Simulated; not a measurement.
# The first electron to leave Es¹⁰⁺

Aim: remove one electron from each of the outer sub-shells of Es¹⁰⁺ ([Hg] 5f5 6p4) in turn, let the ion relax, and find the cheapest removal. The parent's configuration is the lowest that an earlier search found at this level.

Method: scalar-relativistic Kohn-Sham, PBE, spin-polarised, spherical densities, finite nucleus; open shells are filled with parallel spins first. Code: a radial shooting solver on a logarithmic mesh, Libxc functionals.

5 further runs of the same task are left out: 1 that didn't finish, 4 set aside as unsound or not needed.

## Step 1: Starting point

```
element            : einsteinium (Z = 99)
charge             : +10
electrons          : 89
configuration      : [Hg] 5f5 6p4
nuclear rms radius : 5.8505 fm
```

The outer shells:

Es¹⁰⁺
```
[Hg] core
5f [↑ ][↑ ][↑ ][↑ ][↑ ][  ][  ]
6p [↑↓][↑ ][↑ ]
```

In the logs a row gives level, spin channel, occupation and eigenvalue; Etot, Ekin, Encl (electron-nucleus), Eh (Hartree) and Exc are energies, all in hartree; err is the last residual, it the number of iterations.

## Step 2: The parent, Es¹⁰⁺

The parent was computed earlier with the same settings: E = -33767.935033 hartree. Its outer levels (eV):

```
  level  occupation  energy (eV)
  5d up           5      -301.37
5d down           5      -296.78
  6s up           1      -210.24
6s down           1      -204.81
  6p up           3      -165.92
  5f up           5      -165.53
6p down           1      -161.05
5f down           0      -160.35
```

## Step 3: Remove 6p: [Hg] 5f5 6p3

Settings of this run:

```text
Z 99
configuration [Hg] 5f5 6p3
relativity scalar-relativistic
functional pbe,pbe
spin polarised
nucleus finite rms 5.8505 fm
c 137.035999084
```

The program printed:

```text
1s      1   1.0000       -5114.84726318
2s      1   1.0000        -990.16225449
2p      1   3.0000        -801.08698678
3s      1   1.0000        -261.13617585
3p      1   3.0000        -209.51837248
3d      1   5.0000        -169.63831971
4s      1   1.0000         -74.52600436
4p      1   3.0000         -57.70031871
4d      1   5.0000         -42.50880815
4f      1   7.0000         -27.06728826
5s      1   1.0000         -22.48099455
5p      1   3.0000         -17.05668805
5d      1   5.0000         -11.79059762
5f      1   5.0000          -6.77948724
6s      1   1.0000          -8.39316862
6p      1   3.0000          -6.72907863
1s      2   1.0000       -5114.83879512
2s      2   1.0000        -990.15672949
2p      2   3.0000        -801.07914597
3s      2   1.0000        -261.09549895
3p      2   3.0000        -209.47498353
3d      2   5.0000        -169.60308681
4s      2   1.0000         -74.49592052
4p      2   3.0000         -57.67364643
4d      2   5.0000         -42.47894659
4f      2   7.0000         -27.02453460
5s      2   1.0000         -22.35337790
5p      2   3.0000         -16.90113888
5d      2   5.0000         -11.60698896
5f      2   0.0000          -6.55974308
6s      2   1.0000          -8.13967947
6p      2   0.0000          -6.48994686
Etot -33761.73653155604
Ekin 41035.59212382616
Encl -86066.12188654253
Eh 11801.517709517662
Exc -532.7244783573253
err 5.547032144618182e-09
it 14
```

E − E(parent) = 168.67 eV.

## Step 4: Remove 5f: [Hg] 5f4 6p4

Settings, as their differences from step 3:

```diff
@@ -1,3 +1,3 @@
 Z 99
-configuration [Hg] 5f5 6p3
+configuration [Hg] 5f4 6p4
 relativity scalar-relativistic
```

The program printed:

```text
1s      1   1.0000       -5115.03650705
2s      1   1.0000        -990.38234710
2p      1   3.0000        -801.30532690
3s      1   1.0000        -261.38103666
3p      1   3.0000        -209.76270734
3d      1   5.0000        -169.88319588
4s      1   1.0000         -74.76032173
4p      1   3.0000         -57.93271366
4d      1   5.0000         -42.74047830
4f      1   7.0000         -27.30153583
5s      1   1.0000         -22.68414221
5p      1   3.0000         -17.24471708
5d      1   5.0000         -11.95766507
5f      1   4.0000          -6.90844419
6s      1   1.0000          -8.46880481
6p      1   3.0000          -6.78253515
1s      2   1.0000       -5115.03074229
2s      2   1.0000        -990.37836578
2p      2   3.0000        -801.29976696
3s      2   1.0000        -261.34823006
3p      2   3.0000        -209.72772970
3d      2   5.0000        -169.85489573
4s      2   1.0000         -74.73672798
4p      2   3.0000         -57.91195581
4d      2   5.0000         -42.71716570
4f      2   7.0000         -27.26758752
5s      2   1.0000         -22.58156545
5p      2   3.0000         -17.11980261
5d      2   5.0000         -11.81271011
5f      2   0.0000          -6.74224492
6s      2   1.0000          -8.28860903
6p      2   1.0000          -6.61706244
Etot -33761.4409149659
Ekin 41036.02623165095
Encl -86047.92644824905
Eh 11782.574529818132
Exc -532.1152281859162
err 5.852665828514944e-09
it 14
```

E − E(parent) = 176.71 eV.

## Step 5: Remove 6s: [Xe] 4f14 5d10 5f5 6s1 6p4

Settings, as their differences from step 4:

```diff
@@ -1,3 +1,3 @@
 Z 99
-configuration [Hg] 5f4 6p4
+configuration [Xe] 4f14 5d10 5f5 6s1 6p4
 relativity scalar-relativistic
```

The program printed:

```text
1s      1   1.0000       -5114.92960716
2s      1   1.0000        -990.24174475
2p      1   3.0000        -801.16544899
3s      1   1.0000        -261.21582613
3p      1   3.0000        -209.59783735
3d      1   5.0000        -169.71780938
4s      1   1.0000         -74.60564148
4p      1   3.0000         -57.77978546
4d      1   5.0000         -42.58820336
4f      1   7.0000         -27.14672592
5s      1   1.0000         -22.55726031
5p      1   3.0000         -17.13174203
5d      1   5.0000         -11.86291368
5f      1   5.0000          -6.84259788
6s      1   1.0000          -8.44040194
6p      1   3.0000          -6.76438286
1s      2   1.0000       -5114.91950525
2s      2   1.0000        -990.23512749
2p      2   3.0000        -801.15740505
3s      2   1.0000        -261.17409750
3p      2   3.0000        -209.55353552
3d      2   5.0000        -169.68171161
4s      2   1.0000         -74.57434012
4p      2   3.0000         -57.75161250
4d      2   5.0000         -42.55659689
4f      2   7.0000         -27.10219829
5s      2   1.0000         -22.42744522
5p      2   3.0000         -16.97200244
5d      2   5.0000         -11.67199993
5f      2   0.0000          -6.61523832
6s      2   0.0000          -8.18307512
6p      2   1.0000          -6.53100130
Etot -33760.08612294531
Ekin 41032.549227670985
Encl -86054.99683839365
Eh 11794.953677117552
Exc -532.5921893401926
err 6.00862622802908e-09
it 14
```

E − E(parent) = 213.58 eV.

## Step 6: Remove 5d: [Xe] 4f14 5d9 5f5 6s2 6p4

Settings of this run:

```text
Z 99
configuration [Xe] 4f14 5d9 5f5 6s2 6p4
relativity scalar-relativistic
functional pbe,pbe
spin polarised
nucleus finite rms 5.8505 fm
c 137.035999084
```

The program printed:

```text
1s      1   1.0000       -5115.24611654
2s      1   1.0000        -990.58395553
2p      1   3.0000        -801.50785176
3s      1   1.0000        -261.52950596
3p      1   3.0000        -209.91064225
3d      1   5.0000        -170.03659723
4s      1   1.0000         -74.89927295
4p      1   3.0000         -58.06984259
4d      1   5.0000         -42.87808195
4f      1   7.0000         -27.43640654
5s      1   1.0000         -22.81042384
5p      1   3.0000         -17.36297527
5d      1   5.0000         -12.06319184
5f      1   5.0000          -6.98919088
6s      1   1.0000          -8.51425002
6p      1   3.0000          -6.81424696
1s      2   1.0000       -5115.24016936
2s      2   1.0000        -990.56964170
2p      2   3.0000        -801.49309750
3s      2   1.0000        -261.48429833
3p      2   3.0000        -209.86240664
3d      2   5.0000        -169.99384909
4s      2   1.0000         -74.86159576
4p      2   3.0000         -58.03674268
4d      2   5.0000         -42.84035474
4f      2   7.0000         -27.38470464
5s      2   1.0000         -22.64578672
5p      2   3.0000         -17.16588590
5d      2   4.0000         -11.84387331
5f      2   0.0000          -6.75795064
6s      2   1.0000          -8.29527032
6p      2   1.0000          -6.62226762
Etot -33756.5727973092
Ekin 41030.972225414705
Encl -86027.49638838487
Eh 11771.983925598346
Exc -532.0325599373798
err 6.314164319179991e-09
it 14
```

E − E(parent) = 309.18 eV.

## Step 7: Summary of results

```
     case         final configuration  Δ-SCF (eV)  −ε of the level emptied (eV)
remove 6p                [Hg] 5f5 6p3      168.67                        161.05
remove 5f                [Hg] 5f4 6p4      176.71                        165.53
remove 6s  [Xe] 4f14 5d10 5f5 6s1 6p4      213.58                        204.81
remove 5d   [Xe] 4f14 5d9 5f5 6s2 6p4      309.18                        296.78
```

In words: The 6p electron leaves first, at 168.67 eV; the next cheapest, 5f, costs 176.71 eV. 6p is also the highest occupied level of the parent. NIST lists 180 eV (theoretical); its ground configuration differs from the one found lowest here for the parent and the ion. Open shells are spherical and high-spin; term and fine-structure splittings are not resolved. Spin-orbit splitting is averaged out at the scalar-relativistic level.

Cost: 5 timed runs behind this took 0.4 to 0.41 s of wall time each (median 0.41 s), on one thread (processor not recorded).
